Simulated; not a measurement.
# Sb: response to strain

Aim: deform Sb (zz strain of -1 %) and compute stress, forces and field gradients with LAPW, PAW and all-electron datasets made for the crystal.

Method: DFT PBE, scalar-relativistic.

## 1. Starting point

Symmetry: P6_3/mmc, No. 194, hexagonal system. Conventional cell: a = 3.369 Å, b = 3.369 Å, c = 5.330 Å, α = 90.00°, β = 90.00°, γ = 120.00°. Around Sb (site symmetry -6m2) lie 12 Sb at 3.30 to 3.37 Å.

As a file:

```cif
data_structure
_symmetry_space_group_name_H-M 'P 1'
_symmetry_Int_Tables_number 1
_cell_length_a 3.3690
_cell_length_b 3.3690
_cell_length_c 5.3300
_cell_angle_alpha 90.000
_cell_angle_beta 90.000
_cell_angle_gamma 120.000
_cell_volume 52.39
loop_
_atom_site_label
_atom_site_type_symbol
_atom_site_fract_x
_atom_site_fract_y
_atom_site_fract_z
_atom_site_occupancy
Sb1 Sb 0.33333 0.66667 0.25000 1
Sb2 Sb 0.66667 0.33333 0.75000 1
```

Atoms are numbered in the order of the input: Sb1, Sb2.

## 2. After the deformation

Space group P6_3/mmc before, P6_3/mmc after.

## 3. LAPW, all electrons

input.yaml reads:

```yaml
crystal:
  lattice:
    - [3.3690001795, 0.0, 0.0]
    - [-1.6845000898, 2.9176397408, 0.0]
    - [0.0, 0.0, 5.2767]
  atoms:
    - { symbol: Sb, position: [0.3333333333, 0.6666666667, 0.25] }
    - { symbol: Sb, position: [0.6666666667, 0.3333333333, 0.75] }
kpoints:
  mp_grid: { grid: [12, 12, 7] }
  band_path:
    path:
      - [0.0, 0.0, 0.0]
      - [0.5, 0.0, 0.0]
      - [0.3333333333, 0.3333333333, 0.0]
      - [0.0, 0.0, 0.0]
      - [0.0, 0.0, 0.5]
      - [0.5, 0.0, 0.5]
      - [0.3333333333, 0.3333333333, 0.5]
      - [0.0, 0.0, 0.5]
      - [0.5, 0.0, 0.5]
    npoints: 5
scf:
  occupations: { method: fermi_dirac, width: 0.05 }
hamiltonian:
  xc: pbe
  pseudopotentials: { kind: all_electron, lapw: { basis_error: 0.0005 } }
output:
  forces: true
  stress: true
  eigenvalues: true
```

Launch:

```sh
$ dft run input.yaml --threads 1 --pin off --max-ram 3072MiB --backend cpu --events-out ev --progress --plain --runs-dir out
```

The program printed, shortened:

```text
LAPW: plane waves up to 6.893 Å⁻¹, error target 5.0e-4 eV per atom; small_component_spin mean_spin; Sb in spheres of 1.639 Å, 23 of its electrons in bands, Dirac shells []
[...]
Pseudopotentials: kind: all_electron
Pseudopotential: Sb, LAPW, valence charge 23, Koelling and Harmon's equation, gaussian nucleus
Functional definition: PBE
[...]
Crystal: 2 atoms, lattice volume = 51.867 Å³
Basis set: ecut = 181.0218102648164 eV, 299 PW (Γ), exchange–correlation at level 2
Bands: 28, of which v1, the nominal top of the filled ones, is band 23 counted from 1 (22 counted from 0)
Symmetry: 24 space group operations
Space group: P63/mmc (ITA 194), of the structure as read, at distance tolerance 3.7e-5 Å
k-points: 76 of 1008
[...]
SCF iter   1: F=—  HF=-352735.808323 eV  |F-HF|=—  |Δ(HF+E_count)|=         —  Δρ=4.50e-3  dr2=6.15e-3  ethr=1.32e-5  ⟨swp⟩=3.8  Hψ=15186  notcnv=0
[...]
SCF iter   7: F=-352735.794928 eV  HF=-352735.794928 eV  |F-HF|=1.18e-8  |Δ(HF+E_count)|=   2.66e-7  Δρ=7.56e-6  dr2=3.13e-8  ethr=1.10e-9  ⟨swp⟩=3.0  Hψ=6513  notcnv=0
[...]
NSCF: frozen V_eff on 41 k-points
SCF converged after 7 iterations
Free energy (F): -352735.794928 eV
[...]
E sigma→0 (E₀):  -352735.790129 eV
Entropy (-TS):   -0.009599 eV (-4.799 meV/atom)
Fermi energy:    15.387295 eV
[...]
--- Forces (eV/Å), atoms counted from 1 ---
  atom   1  Sb     0.00000000     0.00000000     0.00000000
  atom   2  Sb    -0.00000000    -0.00000000     0.00000000
[...]
--- Stress (GPa, compression-positive) ---
        4.049641       0.000000       0.000000
       -0.000000       4.049641       0.000000
        0.000000       0.000000       3.253827
  P = ⅓ Tr σ = 3.7844 GPa (37.844 kbar)
--- Band table (eV; the first three rows and the last of 76) ---
[...]
```

It took 9.8 s on 1 thread of Intel Xeon 6975P-C (Granite Rapids), shared host; peak memory 0.41 GiB.

Result: pressure 3.78 GPa; no gap.

## 4. PAW with frozen cores

input.yaml reads:

```yaml
crystal:
  lattice:
    - [3.3690001795, 0.0, 0.0]
    - [-1.6845000898, 2.9176397408, 0.0]
    - [0.0, 0.0, 5.2767]
  atoms:
    - { symbol: Sb, position: [0.3333333333, 0.6666666667, 0.25] }
    - { symbol: Sb, position: [0.6666666667, 0.3333333333, 0.75] }
kpoints:
  mp_grid: { grid: [12, 12, 7] }
scf:
  occupations: { method: fermi_dirac, width: 0.05 }
hamiltonian:
  xc: pbe
  pseudopotentials: { kind: paw }
output:
  forces: true
  stress: true
  eigenvalues: true
  efg: { contact_densities: true }
```

Launch:

```sh
$ dft run input.yaml --threads 1 --pin off --max-ram 3072MiB --backend cpu --events-out ev --progress --plain --runs-dir out
```

The program printed, shortened:

```text
Sb: output.efg is read without spin–orbit coupling, which moves field gradients at and beside such atoms by some per cent and up to a factor of two; PAW files take it under magnetization.noncollinear and magnetization.spin_orbit
[...]
Pseudopotentials: kind: paw
Pseudopotential: Sb, paw, valence charge 15, recommended cutoff 420 eV (normal)
[... 1 set-up line as earlier in the session ...]
[...]
Crystal: 2 atoms, lattice volume = 51.867 Å³
Basis set: ecut = 420 eV, 1025 PW (Γ), exchange–correlation on 48×48×72 points (8 copies of the dense FFT grid, shifted against one another)
Bands: 19, of which v1, the nominal top of the filled ones, is band 15 counted from 1 (14 counted from 0)
[... 2 set-up lines as earlier in the session ...]
k-points: 76 of 1008
[...]
  atom   1  Sb    -0.00000000     0.00000000     0.00000000
  atom   2  Sb     0.00000000    -0.00000000     0.00000000
[...]
--- Stress (GPa, compression-positive) ---
        4.045145       0.000000       0.000000
        0.000000       4.045145       0.000000
        0.000000       0.000000       3.251695
  P = ⅓ Tr σ = 3.7807 GPa (37.807 kbar)
--- PAW observables at the nuclei: V_zz in 10²¹ V/m², potentials from the cell's mean, atoms counted from 1 ---
  atom   1  Sb V_zz =    +2.192956   η = 0.0000   by run symmetry: allowed
            electrostatic potential = -8412.414406 V   contact ρ = 1350148.695536 e/Å³
  atom   2  Sb V_zz =    +2.192956   η = 0.0000   by run symmetry: allowed
            electrostatic potential = -8412.414406 V   contact ρ = 1350148.695536 e/Å³
--- Band table (eV; the first three rows and the last of 76) ---
  k-point 0: bands = ["-17.0430", "-17.0406", "-17.0300", "-17.0300", "-17.0279", "-17.0279", "-17.0223", "-17.0223", "-16.9612", "-16.9612", "-0.9360", "3.4703", "6.3210", "15.5664", "15.5664", "17.4359", "17.4359", "18.5956", "19.7502"]
[...]
```

Wall time 2.3 s (1 thread of Intel Xeon 6975P-C (Granite Rapids), shared host); peak memory 0.44 GiB.

This run gives: pressure 3.78 GPa; no gap; Vzz Sb1 2.19 (η = 0.00) (10²¹ V/m²).

## 5. All-electron PAW on datasets made for the crystal

Changes to input.yaml since step 4:

```diff
@@ -14,3 +14,3 @@
   xc: pbe
-  pseudopotentials: { kind: paw }
+  pseudopotentials: { kind: all_electron, datasets: crystal }
 output:
```

Launch:

```sh
$ dft run input.yaml --threads 1 --pin off --max-ram 3072MiB --backend cpu --events-out ev --progress --plain --runs-dir out
```

The program printed, shortened:

```text
[...]
Sb: output.efg is read without spin–orbit coupling, which moves field gradients at and beside such atoms by some per cent and up to a factor of two; PAW files take it under magnetization.noncollinear and magnetization.spin_orbit
[...]
[... 1 set-up line as earlier in the session ...]
Pseudopotential: Sb, paw, valence charge 15, recommended cutoff 160 eV (normal), Koelling and Harmon's equation, gaussian nucleus
[... 1 set-up line as earlier in the session ...]
[...]
Crystal: 2 atoms, lattice volume = 51.867 Å³
Basis set: ecut = 160 eV, 251 PW (Γ), exchange–correlation on 30×30×48 points (8 copies of the dense FFT grid, shifted against one another)
Bands: 9, of which v1, the nominal top of the filled ones, is band 5 counted from 1 (4 counted from 0)
[... 2 set-up lines as earlier in the session ...]
k-points: 76 of 1008
[...]
       -0.000000       4.049808       0.000000
        0.000000       0.000000       3.254642
  P = ⅓ Tr σ = 3.7848 GPa (37.848 kbar)
  It holds what live shells' own plane waves past their cutoff add
--- PAW observables at the nuclei: V_zz in 10²¹ V/m², potentials from the cell's mean, atoms counted from 1 ---
  atom   1  Sb V_zz =    +2.154048   η = 0.0000   by run symmetry: allowed
            electrostatic potential = -8412.375069 V   contact ρ = 1350033.681408 e/Å³
  atom   2  Sb V_zz =    +2.154048   η = 0.0000   by run symmetry: allowed
            electrostatic potential = -8412.375069 V   contact ρ = 1350033.681408 e/Å³
--- Band table (eV; the first three rows and the last of 76) ---
  k-point 0: bands = ["2.1328", "6.5376", "9.3868", "18.6319", "18.6319", "20.5011", "20.5011", "21.6598", "22.8273"]
[...]
  guard bands above this table: 0 of the run's 9 bands, where the rule asks 2: the bands that hold charge and the lowest empty level above them stay in the table. A level can be missing at the table's top as with no guard band: raise scf.n_extra_bands
```

It took 3.2 s on 1 thread of Intel Xeon 6975P-C (Granite Rapids), shared host; peak memory 0.44 GiB.

Read from it: pressure 3.78 GPa; no gap; Vzz Sb1 2.15 (η = 0.00) (10²¹ V/m²).

## 6. Side by side

Stress (GPa, compression positive):

```csv
method,xx,yy,zz,yz,xz,xy
LAPW,4.05,4.05,3.25,0.00,0.00,0.00
PAW,4.05,4.05,3.25,0.00,0.00,0.00
crystal datasets,4.05,4.05,3.25,0.00,0.00,0.00
```

| method | pressure (GPa) | Vzz Sb1 (10²¹ V/m²) | SCF cycles, all passes |
| --- | --- | --- | --- |
| LAPW | 3.78 | – | 7 |
| PAW | 3.78 | 2.19 | 6 |
| crystal datasets | 3.78 | 2.15 | 6 |

## 7. What came out

| quantity | value |
| --- | --- |
| pressure | LAPW 3.78, PAW 3.78, crystal datasets 3.78 GPa |
| largest shear or deviatoric stress (LAPW) | 0.53 GPa |

**Reading.** The largest part of the stress beyond the pressure is 0.53 GPa in size, in the zz component; the atoms are carried along and not relaxed. No run of the undeformed cell stands beside it, so the pressure holds what the given cell had before the change. PAW: stress within 0.01 GPa of LAPW. Crystal datasets: stress within 0.01 GPa of LAPW. Spin-orbit coupling is left out, though the cell holds Sb; in elements this heavy it can shift bands and gaps by tenths of an eV.
